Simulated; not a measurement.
# HfBiH2: one candidate of a structure search

Aim: relax a trial structure of HfBiH2 and see where it ends.

Program: an electronic-structure code. Level of theory: DFT PBE, scalar-relativistic, plane waves, PAW. These are calculated values, not measurements.

3 further runs of the same task are left out: 2 that didn't finish, 1 set aside as unsound or not needed.

## (1) The structure to begin with

It takes space group P-6m2 (No. 187, hexagonal). The conventional cell has a = 3.878 Å, b = 3.878 Å, c = 4.911 Å, α = 90.00°, β = 90.00°, γ = 120.00°. Around Hf (site symmetry -6m2) lie 6 H at 2.55 Å. Bi (site symmetry -6m2) is surrounded by 6 H at 2.55 Å. H (site symmetry 3m) is surrounded by 2 H at 2.45 to 2.46 Å and 3 Bi at 2.55 Å and 3 Hf at 2.55 Å.

Structure file:

```cif
data_structure
_symmetry_space_group_name_H-M 'P 1'
_symmetry_Int_Tables_number 1
_cell_length_a 3.8780
_cell_length_b 3.8780
_cell_length_c 4.9105
_cell_angle_alpha 90.000
_cell_angle_beta 90.000
_cell_angle_gamma 120.000
_cell_volume 63.95
loop_
_atom_site_label
_atom_site_type_symbol
_atom_site_fract_x
_atom_site_fract_y
_atom_site_fract_z
_atom_site_occupancy
Hf1 Hf 0.33333 0.66667 0.00000 1
Bi1 Bi 0.66667 0.33333 0.50000 1
H1 H 0.00000 0.00000 0.25019 1
H2 H 0.00000 0.00000 0.74981 1
```

The cell is invented: species swapped into a database cell of BiPt2Pb (P-6m2, No. 187), with Hf on the Bi sites, H on the Pt sites and Bi on the Pb sites. The dimensions are guesses.

## (2) A first look at the guess

Input file input.yaml:

```yaml
crystal:
  lattice:
    - [3.87795873, 0.0, 0.0]
    - [-1.93897937, 3.35841078, 0.0]
    - [0.0, 0.0, 4.91052443]
  atoms:
    - { symbol: Hf, position: [0.33333333, 0.66666667, 0.0] }
    - { symbol: Bi, position: [0.66666667, 0.33333333, 0.5] }
    - { symbol: H, position: [0.0, 0.0, 0.25018811] }
    - { symbol: H, position: [0.0, 0.0, 0.74981189] }
basis:
  ecutwfc: 420
kpoints:
  mp_grid: { grid: [6, 6, 4] }
hamiltonian:
  xc: pbe
scf:
  occupations: { method: gaussian, width: 0.1 }
  lower_state_search: "off"
output:
  forces: true
  stress: true
  eigenvalues: true
```

Started as:

```console
dft run input.yaml --threads 1 --pin off --max-ram 2560MiB --backend cpu --events-out ev --progress --plain --runs-dir out
```

Output, cut to the lines that bear on the results:

```text
Warning: RAYON_NUM_THREADS=1 ignored (pool sized by the plan → 1); use --threads N
[...]
Pseudopotentials: kind: paw
Pseudopotential: Hf, paw, valence charge 26, recommended cutoff 420 eV (normal), Hf.paw
Pseudopotential: Bi, paw, valence charge 15, recommended cutoff 420 eV (normal), Bi.paw
Pseudopotential: H, paw, valence charge 1, recommended cutoff 420 eV (normal), H.paw
Functional definition: PBE
[...]
Crystal: 4 atoms, lattice volume = 63.954 Å³
Basis set: ecut = 420 eV, 1277 PW (Γ), exchange–correlation on 54×54×72 points (8 copies of the dense FFT grid, shifted against one another)
Bands: 26, of which v1, the nominal top of the filled ones, is band 22 counted from 1 (21 counted from 0)
Symmetry: 12 space group operations
[...]
SCF converged after 7 iterations
Free energy (F): -28147.992252 eV
[...]
E sigma→0 (E₀):  -28147.989202 eV
Entropy (-TS):   -0.006100 eV (-1.525 meV/atom)
Fermi energy:    13.173946 eV
[...]
--- Forces (eV/Å), atoms counted from 1 ---
  atom   1  Hf    -0.00000000    -0.00000000    -0.00000000
  atom   2  Bi     0.00000000     0.00000000    -0.00000000
  atom   3  H     -0.00000000     0.00000000    -0.94311131
  atom   4  H      0.00000000    -0.00000000     0.94311131
[...]
--- Stress (GPa, compression-positive) ---
       -9.395098      -0.000000      -0.000000
       -0.000000      -9.395098      -0.000000
       -0.000000      -0.000000     -14.572637
  P = ⅓ Tr σ = -11.1209 GPa (-111.209 kbar)
--- Band table (eV; the first three rows and the last of 21) ---
[... band rows left out ...]
[...]
```

Wall time 3.7 s (1 thread of Arm Neoverse V1, shared host); peak memory 0.35 GiB.

Read-out: pressure -11.1 GPa, largest force 0.94 eV/Å, gap on this mesh none (metal). A cheap, loose relaxation comes first.

## (3) A loose first relaxation

Changes to input.yaml since step 2:

```diff
@@ -23 +23,6 @@
   eigenvalues: true
+relax:
+  adjacent_minimum: "off"
+  f_tol: 0.04
+  max_steps: 70
+  cell: { stress_tol: 0.4 }
```

Started as:

```console
dft run input.yaml --threads 1 --pin off --max-ram 2560MiB --backend cpu --events-out ev --progress --plain --runs-dir out
```

Output:

```text
Warning: RAYON_NUM_THREADS=1 ignored (pool sized by the plan → 1); use --threads N
Engine: dft, aarch64-unknown-linux-gnu
[... 5 set-up lines as earlier in the session ...]
  parameter kappa = 0.804
  parameter beta = 0.06672455060314922
  exchange = pbe_x(kappa = kappa, mu = beta*pi^2/3)
  correlation = pbe_c(beta = beta)
Crystal: 4 atoms, lattice volume = 63.954 Å³
Basis set: ecut = 420 eV, 1277 PW (Γ), exchange–correlation on 54×54×72 points (8 copies of the dense FFT grid, shifted against one another)
Bands: 26, of which v1, the nominal top of the filled ones, is band 22 counted from 1 (21 counted from 0)
[... 1 set-up line as earlier in the session ...]
Space group: P-6m2 (ITA 187), of the structure as read, at distance tolerance 4.0e-5 Å
k-points: 21 of 144 (time reversal used)
Non-local potential: Hf, projectors of the file, l = 0: 3, l = 1: 2, l = 2: 2, l = 3: 3
Non-local potential: Bi, projectors of the file, l = 0: 2, l = 1: 2, l = 2: 2, l = 3: 2
Non-local potential: H, projectors of the file, l = 0: 2, l = 1: 1
PAW form: soft (Blöchl's): semilocal exchange-correlation on the pseudo side does not see the compensation charge
PAW one-centre angular grid: Hf, 590 points (default); XC on 64 Gauss nodes
PAW one-centre angular grid: Bi, 590 points (default); XC on 64 Gauss nodes
PAW one-centre angular grid: H, 110 points (default); XC on 64 Gauss nodes
Initial density: superposition of atomic densities (neutral atoms: chi_scale 0, normalization atom), corrected by the library's trained network
Initial wavefunctions: pseudopotential atomic-orbital guess
Functional: x = pbe(κ = 0.804, μ = 0.2195149727645171), c = pbe(β = 0.06672455060314922)
SCF iter   1: F=—  HF=-28147.998276 eV  |F-HF|=—  |Δ(HF+E_count)|=         —  Δρ=5.59e-3  dr2=3.17e-2  ethr=1.77e-3  ⟨swp⟩=4.6  Hψ=1946  notcnv=0
preconditioner: auto → Resta (q_TF=auto, 2.554 Å⁻¹)  ε∞=4.3  [insulator: Δε(μ)=0.114 eV  Ē_g=15.196 eV  σ=0.100 eV  W_gap=0.57  n_scr=20 (ndim 8)  ℏωp=27.5 eV  f_vac=0.000  D(μ)=1.22/eV (n_scr^D=2)  ε∞_Penn≈4.3]
SCF iter   2: F=—  HF=-28147.993233 eV  |F-HF|=—  |Δ(HF+E_count)|=   5.04e-3  Δρ=2.95e-3  dr2=5.64e-3  ethr=7.38e-5  ⟨swp⟩=1.4  Hψ=730  notcnv=0
SCF iter   3: F=—  HF=-28147.992538 eV  |F-HF|=—  |Δ(HF+E_count)|=   6.94e-4  Δρ=1.10e-3  dr2=1.06e-3  ethr=1.31e-5  ⟨swp⟩=2.0  Hψ=769  notcnv=0
SCF iter   4: F=—  HF=-28147.992327 eV  |F-HF|=—  |Δ(HF+E_count)|=   2.12e-4  Δρ=4.13e-4  dr2=1.26e-4  ethr=2.46e-6  ⟨swp⟩=2.0  Hψ=994  notcnv=0
SCF iter   5: F=—  HF=-28147.992261 eV  |F-HF|=—  |Δ(HF+E_count)|=   6.55e-5  Δρ=1.56e-4  dr2=1.20e-5  ethr=2.93e-7  ⟨swp⟩=2.0  Hψ=991  notcnv=0
SCF iter   6: F=—  HF=-28147.992252 eV  |F-HF|=—  |Δ(HF+E_count)|=   9.62e-6  Δρ=2.21e-5  dr2=2.35e-7  ethr=2.78e-8  ⟨swp⟩=2.0  Hψ=989  notcnv=0
SCF iter   7: F=-28147.992252 eV  HF=-28147.992252 eV  |F-HF|=1.40e-9  |Δ(HF+E_count)|=   1.63e-8  Δρ=4.95e-6  dr2=1.44e-8  ethr=2.33e-10  ⟨swp⟩=6.2  Hψ=2518  notcnv=0
SCF 1 converged in 7 iterations: F = -28147.992252 eV  dr2 = 1.44e-8
relax step   1: F+E_penalty+E_count = -28147.99225161 eV  Δ(F+E_penalty+E_count) = +0.000e0 eV  max|allowed force component| = 9.431e-1 eV/Å  Δτ_max = 0.0000 Å  P = -11.121 GPa  Ω = 63.954 Å³  (7 SCF iters, dr2 threshold 1.00e-7 eV, accepted)
Crystal: 4 atoms, lattice volume = 57.339 Å³
Basis set: ecut = 420 eV, 1119 PW (Γ), exchange–correlation on 54×54×72 points (8 copies of the dense FFT grid, shifted against one another)
Initial density: handed on by an earlier stage of this run
Initial wavefunctions: those handed on with the density
iter 1 solved again at ethr=2.51e-4 eV; its pass at ethr=3.10e-3 eV (dr2=1.08e-1 eV) is discarded
SCF iter   1: F=—  HF=-28148.582790 eV  |F-HF|=—  |Δ(HF+E_count)|=         —  Δρ=8.22e-3  dr2=1.08e-1  ethr=2.51e-4  ⟨swp⟩=1.0  Hψ=2887  notcnv=0
preconditioner: auto → Kerker (q_TF=auto, 2.601 Å⁻¹)  [metal: Δε(μ)=0.055 eV  Ē_g=15.327 eV  σ=0.100 eV  W_gap=0.30  n_scr=20 (ndim 8)  ℏωp=29.0 eV  f_vac=0.000  D(μ)=1.05/eV (n_scr^D=2)]
SCF iter   2: F=—  HF=-28148.565121 eV  |F-HF|=—  |Δ(HF+E_count)|=   1.77e-2  Δρ=4.68e-3  dr2=3.50e-2  ethr=2.51e-4  ⟨swp⟩=1.5  Hψ=557  notcnv=0
preconditioner: auto → Resta (q_TF=auto, 2.601 Å⁻¹)  ε∞=4.6  [insulator: Δε(μ)=0.108 eV  Ē_g=15.378 eV  σ=0.100 eV  W_gap=0.54  n_scr=20 (ndim 8)  ℏωp=29.0 eV  f_vac=0.000  D(μ)=0.83/eV (n_scr^D=2)  ε∞_Penn≈4.6]
SCF iter   3: F=—  HF=-28148.556067 eV  |F-HF|=—  |Δ(HF+E_count)|=   9.05e-3  Δρ=8.89e-4  dr2=1.06e-3  ethr=8.13e-5  ⟨swp⟩=2.0  Hψ=639  notcnv=0
SCF iter   4: F=—  HF=-28148.556011 eV  |F-HF|=—  |Δ(HF+E_count)|=   5.56e-5  Δρ=5.82e-4  dr2=2.19e-4  ethr=2.46e-6  ⟨swp⟩=2.0  Hψ=997  notcnv=0
SCF iter   5: F=—  HF=-28148.555793 eV  |F-HF|=—  |Δ(HF+E_count)|=   2.19e-4  Δρ=2.01e-4  dr2=1.82e-5  ethr=5.10e-7  ⟨swp⟩=2.1  Hψ=998  notcnv=0
SCF iter   6: F=—  HF=-28148.555792 eV  |F-HF|=—  |Δ(HF+E_count)|=   9.48e-7  Δρ=2.87e-5  dr2=4.92e-7  ethr=4.23e-8  ⟨swp⟩=2.2  Hψ=796  notcnv=0
SCF iter   7: F=-28148.555792 eV  HF=-28148.555792 eV  |F-HF|=1.60e-8  |Δ(HF+E_count)|=   2.13e-7  Δρ=5.75e-6  dr2=1.55e-8  ethr=9.30e-10  ⟨swp⟩=6.9  Hψ=2657  notcnv=0
SCF 2 converged in 7 iterations: F = -28148.555792 eV  dr2 = 1.55e-8
relax step   2: F+E_penalty+E_count = -28148.55579178 eV  Δ(F+E_penalty+E_count) = -5.635e-1 eV  max|allowed force component| = 7.147e-1 eV/Å  Δτ_max = 0.1167 Å  P = -5.139 GPa  Ω = 57.339 Å³  energy of the carried Pulay correction = +3.378e-3 eV  (7 SCF iters, dr2 threshold 4.00e-7 eV, accepted)
Crystal: 4 atoms, lattice volume = 53.614 Å³
Basis set: ecut = 420 eV, 1047 PW (Γ), exchange–correlation on 54×54×72 points (8 copies of the dense FFT grid, shifted against one another)
iter 1 solved again at ethr=1.37e-4 eV; its pass at ethr=3.10e-3 eV (dr2=5.89e-2 eV) is discarded
SCF iter   1: F=—  HF=-28148.798052 eV  |F-HF|=—  |Δ(HF+E_count)|=         —  Δρ=8.14e-3  dr2=5.88e-2  ethr=1.37e-4  ⟨swp⟩=1.3  Hψ=3033  notcnv=0
preconditioner: auto → Resta (q_TF=auto, 2.630 Å⁻¹)  ε∞=4.2  [insulator: Δε(μ)=0.170 eV  Ē_g=18.257 eV  σ=0.100 eV  W_gap=0.55  n_scr=20 (ndim 8)  ℏωp=32.5 eV  f_vac=0.000  D(μ)=0.63/eV (n_scr^D=2)  ε∞_Penn≈4.2]
SCF iter   2: F=—  HF=-28148.785574 eV  |F-HF|=—  |Δ(HF+E_count)|=   1.25e-2  Δρ=4.17e-3  dr2=9.56e-3  ethr=1.37e-4  ⟨swp⟩=2.0  Hψ=624  notcnv=0
SCF iter   3: F=—  HF=-28148.783350 eV  |F-HF|=—  |Δ(HF+E_count)|=   2.22e-3  Δρ=1.31e-3  dr2=8.44e-4  ethr=2.22e-5  ⟨swp⟩=2.0  Hψ=766  notcnv=0
SCF iter   4: F=—  HF=-28148.783358 eV  |F-HF|=—  |Δ(HF+E_count)|=   7.82e-6  Δρ=6.64e-4  dr2=2.64e-4  ethr=1.96e-6  ⟨swp⟩=2.0  Hψ=998  notcnv=0
SCF iter   5: F=—  HF=-28148.783053 eV  |F-HF|=—  |Δ(HF+E_count)|=   3.05e-4  Δρ=1.90e-4  dr2=1.86e-5  ethr=6.15e-7  ⟨swp⟩=2.0  Hψ=1000  notcnv=0
SCF iter   6: F=—  HF=-28148.783051 eV  |F-HF|=—  |Δ(HF+E_count)|=   1.63e-6  Δρ=3.40e-5  dr2=4.24e-7  ethr=4.32e-8  ⟨swp⟩=2.0  Hψ=979  notcnv=0
SCF iter   7: F=-28148.783051 eV  HF=-28148.783051 eV  |F-HF|=6.23e-9  |Δ(HF+E_count)|=   5.27e-7  Δρ=6.91e-6  dr2=2.17e-8  ethr=9.30e-10  ⟨swp⟩=7.2  Hψ=2939  notcnv=0
SCF 3 converged in 7 iterations: F = -28148.783051 eV  dr2 = 2.17e-8
relax step   3: F+E_penalty+E_count = -28148.78305079 eV  Δ(F+E_penalty+E_count) = -2.273e-1 eV  max|allowed force component| = 1.517e-1 eV/Å  Δτ_max = 0.1946 Å  P = +0.558 GPa  Ω = 53.614 Å³  energy of the carried Pulay correction = +5.448e-3 eV  (7 SCF iters, dr2 threshold 4.00e-7 eV, accepted)
Crystal: 4 atoms, lattice volume = 54.214 Å³
Basis set: ecut = 420 eV, 1059 PW (Γ), exchange–correlation on 54×54×72 points (8 copies of the dense FFT grid, shifted against one another)
iter 1 solved again at ethr=8.51e-6 eV; its pass at ethr=3.10e-3 eV (dr2=3.66e-3 eV) is discarded
SCF iter   1: F=—  HF=-28148.793216 eV  |F-HF|=—  |Δ(HF+E_count)|=         —  Δρ=2.93e-3  dr2=3.66e-3  ethr=8.51e-6  ⟨swp⟩=2.1  Hψ=2981  notcnv=0
preconditioner: auto → Resta (q_TF=auto, 2.625 Å⁻¹)  ε∞=4.1  [insulator: Δε(μ)=0.158 eV  Ē_g=18.292 eV  σ=0.100 eV  W_gap=0.71  n_scr=20 (ndim 8)  ℏωp=32.3 eV  f_vac=0.000  D(μ)=0.61/eV (n_scr^D=2)  ε∞_Penn≈4.1]
SCF iter   2: F=—  HF=-28148.792575 eV  |F-HF|=—  |Δ(HF+E_count)|=   6.41e-4  Δρ=1.59e-3  dr2=1.03e-3  ethr=8.50e-6  ⟨swp⟩=1.8  Hψ=579  notcnv=0
SCF iter   3: F=—  HF=-28148.792396 eV  |F-HF|=—  |Δ(HF+E_count)|=   1.78e-4  Δρ=2.66e-4  dr2=3.62e-5  ethr=2.40e-6  ⟨swp⟩=2.0  Hψ=818  notcnv=0
SCF iter   4: F=—  HF=-28148.792356 eV  |F-HF|=—  |Δ(HF+E_count)|=   4.07e-5  Δρ=1.37e-4  dr2=8.83e-6  ethr=8.41e-8  ⟨swp⟩=2.0  Hψ=999  notcnv=0
SCF iter   5: F=-28148.792355 eV  HF=-28148.792355 eV  |F-HF|=1.47e-7  |Δ(HF+E_count)|=   8.43e-7  Δρ=2.73e-5  dr2=2.64e-7  ethr=9.30e-10  ⟨swp⟩=6.0  Hψ=3015  notcnv=0
SCF 4 converged in 5 iterations: F = -28148.792355 eV  dr2 = 2.64e-7
relax step   4: F+E_penalty+E_count = -28148.79235477 eV  Δ(F+E_penalty+E_count) = -9.304e-3 eV  max|allowed force component| = 1.039e-2 eV/Å  Δτ_max = 0.0628 Å  P = -0.327 GPa  Ω = 54.214 Å³  energy of the carried Pulay correction = +5.106e-3 eV  (5 SCF iters, dr2 threshold 4.00e-7 eV, accepted)
Crystal: 4 atoms, lattice volume = 53.997 Å³
iter 1 solved again at ethr=3.07e-7 eV; its pass at ethr=3.10e-3 eV (dr2=1.32e-4 eV) is discarded
SCF iter   1: F=—  HF=-28148.792832 eV  |F-HF|=—  |Δ(HF+E_count)|=         —  Δρ=4.79e-4  dr2=1.43e-4  ethr=3.07e-7  ⟨swp⟩=3.0  Hψ=3251  notcnv=0
preconditioner: auto → Resta (q_TF=auto, 2.627 Å⁻¹)  ε∞=4.1  [insulator: Δε(μ)=0.180 eV  Ē_g=18.286 eV  σ=0.100 eV  W_gap=0.76  n_scr=20 (ndim 8)  ℏωp=32.4 eV  f_vac=0.000  D(μ)=0.56/eV (n_scr^D=0)  ε∞_Penn≈4.1]
SCF iter   2: F=—  HF=-28148.792800 eV  |F-HF|=—  |Δ(HF+E_count)|=   3.25e-5  Δρ=2.39e-4  dr2=2.73e-5  ethr=3.07e-7  ⟨swp⟩=2.0  Hψ=606  notcnv=0
SCF iter   3: F=—  HF=-28148.792794 eV  |F-HF|=—  |Δ(HF+E_count)|=   5.20e-6  Δρ=6.27e-5  dr2=1.83e-6  ethr=6.35e-8  ⟨swp⟩=2.0  Hψ=882  notcnv=0
SCF iter   4: F=—  HF=-28148.792794 eV  |F-HF|=—  |Δ(HF+E_count)|=   1.54e-7  Δρ=2.72e-5  dr2=3.65e-7  ethr=9.30e-10  ⟨swp⟩=7.9  Hψ=3226  notcnv=0
SCF iter   5: F=-28148.792794 eV  HF=-28148.792794 eV  |F-HF|=1.45e-9  |Δ(HF+E_count)|=   3.43e-7  Δρ=8.14e-6  dr2=2.18e-8  ethr=8.49e-10  ⟨swp⟩=5.6  Hψ=2534  notcnv=0
SCF 5 converged in 5 iterations: F = -28148.792794 eV  dr2 = 2.18e-8
relax step   5: F+E_penalty+E_count = -28148.79279395 eV  Δ(F+E_penalty+E_count) = -4.392e-4 eV  max|allowed force component| = 4.578e-3 eV/Å  Δτ_max = 0.0057 Å  P = +0.063 GPa  Ω = 53.997 Å³  energy of the carried Pulay correction = +5.229e-3 eV  (5 SCF iters, dr2 threshold 4.00e-7 eV, accepted)
Basis set: ecut = 420 eV, 1059 PW (Γ), exchange–correlation on 50×50×64 points (8 copies of the dense FFT grid, shifted against one another)
Initial wavefunctions: pseudopotential atomic-orbital guess (no wavefunctions were taken with the density)
iter 1 solved again at ethr=2.41e-8 eV; its pass at ethr=3.10e-3 eV (dr2=1.04e-5 eV) is discarded
SCF iter   1: F=—  HF=-28148.788759 eV  |F-HF|=—  |Δ(HF+E_count)|=         —  Δρ=2.96e-4  dr2=6.45e-6  ethr=2.41e-8  ⟨swp⟩=4.0  Hψ=3799  notcnv=0
preconditioner: auto → Resta (q_TF=auto, 2.627 Å⁻¹)  ε∞=4.1  [insulator: Δε(μ)=0.176 eV  Ē_g=18.289 eV  σ=0.100 eV  W_gap=0.76  n_scr=20 (ndim 8)  ℏωp=32.4 eV  f_vac=0.000  D(μ)=0.55/eV (n_scr^D=0)  ε∞_Penn≈4.1]
SCF iter   2: F=—  HF=-28148.788748 eV  |F-HF|=—  |Δ(HF+E_count)|=   1.09e-5  Δρ=1.65e-4  dr2=3.31e-6  ethr=1.50e-8  ⟨swp⟩=2.3  Hψ=1005  notcnv=0
SCF iter   3: F=—  HF=-28148.788773 eV  |F-HF|=—  |Δ(HF+E_count)|=   2.50e-5  Δρ=8.86e-5  dr2=5.83e-7  ethr=7.71e-9  ⟨swp⟩=2.0  Hψ=972  notcnv=0
SCF iter   4: F=—  HF=-28148.788775 eV  |F-HF|=—  |Δ(HF+E_count)|=   1.99e-6  Δρ=2.78e-5  dr2=5.91e-8  ethr=1.35e-9  ⟨swp⟩=2.0  Hψ=808  notcnv=0
SCF iter   5: F=-28148.788776 eV  HF=-28148.788776 eV  |F-HF|=7.35e-9  |Δ(HF+E_count)|=   2.16e-7  Δρ=4.83e-6  dr2=1.61e-9  ethr=5.95e-12  ⟨swp⟩=4.0  Hψ=2676  notcnv=0
SCF 6 converged in 5 iterations: F = -28148.788776 eV  dr2 = 1.61e-9
relax step   6: F+E_penalty+E_count = -28148.78877553 eV  Δ(F+E_penalty+E_count) = +4.018e-3 eV  max|allowed force component| = 6.268e-3 eV/Å  Δτ_max = 0.0000 Å  P = +0.021 GPa  Ω = 53.997 Å³  stress off target by 7.39e-2 GPa  SCF on the basis re-selected at this cell (its energy is not comparable with the rows above)  (5 SCF iters)
basis re-selected at this cell: Δ(F+E_penalty+E_count) = +4.018e-3 eV, ΔP = -0.042 GPa vs the last step (what re-selecting the basis moved, of the pressure what is left beyond the Pulay correction that the steps carried, after the strain that the cell walked since its last selection, with what the two solves' SCF thresholds leave and, on support functions, any second-order correction that the steps lacked; it is no measure of the basis error at this ecutwfc). The dense FFT grid was sized anew with the basis: this SCF ran on 25×25×32 points, the steps before it on 27×27×36, so part of this shift can come from that change (see relax.cell in the input reference). This SCF's stress stands 7.39e-2 GPa from its target on what of the cell is left free (relax.cell.stress_tol is 4.00e-1 GPa) and its largest allowed force component is 6.27e-3 eV/Å (relax.f_tol is 4.00e-2 eV/Å): within both
SCF converged after 5 iterations
Free energy (F): -28148.788776 eV
Harris-Foulkes:  -28148.788776 eV  (|F-HF|=7.35e-9)
Internal energy: -28148.786003 eV  (E = F + TS)
E sigma→0 (E₀):  -28148.787389 eV
Entropy (-TS):   -0.002772 eV (-0.693 meV/atom)
Fermi energy:    16.260042 eV
--- Per-component energies (eV) ---
  E_band       = -89.965075
  E_kinetic    = 752.328097
  E_local      = -7159.174603  (includes V_loc(G=0)·N_el)
  E_nonlocal   = -683.159095
  E_hartree    = 3146.650818
  E_xc         = -468.623313
  E_vxc        = -433.372569  (∫ρ·V_xc dr)
  E_paw        = -17590.245935  (= ΣΔE_a)
  E_vpaw       = 1140.113694  (= ΣTr[D̂ρ^β])
  E_aug_tail   = -0.002457  (compensation charges beyond the density's cutoff)
  E_ewald      = -6146.559515
  E_smearing   = -0.002772  (= −TS)
  E_closure    = 0.000000  (closes the sum)
  Σ components = -28148.788776   (vs F -28148.788776, Δ=0.00e0)
--- Forces (eV/Å), atoms counted from 1 ---
  atom   1  Hf     0.00000000     0.00000000    -0.00000000
  atom   2  Bi    -0.00000000     0.00000000    -0.00000000
  atom   3  H     -0.00000000     0.00000000     0.00626840
  atom   4  H      0.00000000     0.00000000    -0.00626840
  max |Σ_I F_I| component: 5.55e-17 eV/Å
--- Stress (GPa, compression-positive) ---
       -0.005551       0.000000      -0.000000
       -0.000000      -0.005551       0.000000
       -0.000000       0.000000       0.073881
  P = ⅓ Tr σ = 0.0209 GPa (0.209 kbar)
--- Band table (eV; the first three rows and the last of 21) ---
  k-point 0: bands = ["-46.8799", "-15.5887", "-15.4472", "-15.4472", "-6.7515", "-6.7290", "-6.7290", "-6.7144", "-6.7144", "2.6300", "3.1088", "3.1267", "3.1267", "3.1351", "3.1381", "3.1381", "3.1701", "9.8628", "11.6098", "15.1930", "15.1930", "17.0381", "17.5926", "17.5926", "19.6760", "20.0603"]
  k-point 1: bands = ["-46.8798", "-15.5968", "-15.4472", "-15.4472", "-6.7443", "-6.7313", "-6.7313", "-6.7127", "-6.7127", "3.0225", "3.1243", "3.1272", "3.1272", "3.1368", "3.1368", "3.1420", "3.1701", "7.9883", "13.4734", "15.4843", "15.4843", "17.1099", "17.1099", "17.2174", "18.4829", "19.9912"]
  k-point 2: bands = ["-46.8797", "-15.6048", "-15.4472", "-15.4472", "-6.7371", "-6.7328", "-6.7328", "-6.7118", "-6.7118", "3.0991", "3.1278", "3.1278", "3.1336", "3.1353", "3.1353", "3.1701", "3.6684", "6.6265", "15.3665", "16.0333", "16.0333", "16.3732", "16.4700", "16.4700", "17.7561", "19.6873"]
  k-point 20: bands = ["-46.8748", "-15.5766", "-15.5525", "-15.5364", "-6.7477", "-6.7367", "-6.6880", "-6.6866", "-6.6833", "3.1185", "3.1215", "3.1216", "3.1304", "3.1370", "3.1516", "3.1617", "5.4982", "9.2874", "10.0126", "12.3752", "12.8629", "16.1643", "18.1456", "18.3351", "19.6523", "19.8048"]
--- Relaxed structure (5 steps of the walk, 5 accepted, 1 SCFs on fresh bases) ---
  F+E_penalty+E_count = -28148.78877553 eV   max|allowed force component| = 6.268e-3 eV/Å   (the final SCF, on the basis selected at the relaxed cell)
  cell:  # Å, volume = 53.9967 Å³
    - [3.71268119348535, 2.7637188039982607e-9, -8.71580569169996e-18]
    - [-1.8563405991361257, 3.215276228329182, 4.357902851468792e-18]
    - [-1.1036521975677312e-17, 1.970752823881732e-33, 4.523360721602582]
  atoms:
    - { symbol: Hf, position: [0.33333333333333337, 0.6666666666666666, -7.065328767651838e-19] }
    - { symbol: Bi, position: [0.6666666666666667, 0.33333333333333337, 0.49999999999999994] }
    - { symbol: H, position: [-1.81210876041878e-18, 1.5576136397238102e-27, 0.17284874750035337] }
    - { symbol: H, position: [1.81210876041878e-18, -1.5576156229558121e-27, 0.8271512524996465] }
```

Wall time 26 s (1 thread of Arm Neoverse V1, shared host); peak memory 0.37 GiB.

Relaxation path:

| step | E - E(step 1) (eV/cell) | largest force component (eV/Å) | pressure (GPa) | volume (Å³) |
| --- | --- | --- | --- | --- |
| 1 | 0.0000 | 0.9431 | -11.12 | 63.95 |
| 2 | -0.5635 | 0.7147 | -5.14 | 57.34 |
| 3 | -0.7908 | 0.1517 | 0.56 | 53.61 |
| 4 | -0.8001 | 0.0104 | -0.33 | 54.21 |
| 5 | -0.8005 | 0.0046 | 0.06 | 54.00 |
| 6 | -0.7965 | 0.0063 | 0.02 | 54.00 |

Step 1 is the start. Step 6 repeats the geometry before it on a plane-wave basis chosen anew for that cell, so its energy need not be comparable with the rows above.

|  | before | after | change |
| --- | --- | --- | --- |
| a (Å) | 3.878 | 3.713 | -4.3 % |
| b (Å) | 3.878 | 3.713 | -4.3 % |
| c (Å) | 4.911 | 4.523 | -7.9 % |
| volume (Å³/atom) | 15.99 | 13.50 | -15.6 % |
| shortest distance (Å) | 2.453 | 1.564 | -36.3 % |
| space group (0.01 Å) | P-6m2 | P-6m2 | same |

Forces and stress were held to the start's 12 operations: a distortion of lower symmetry was not tested.

(Part 1 of 3 ends here.)
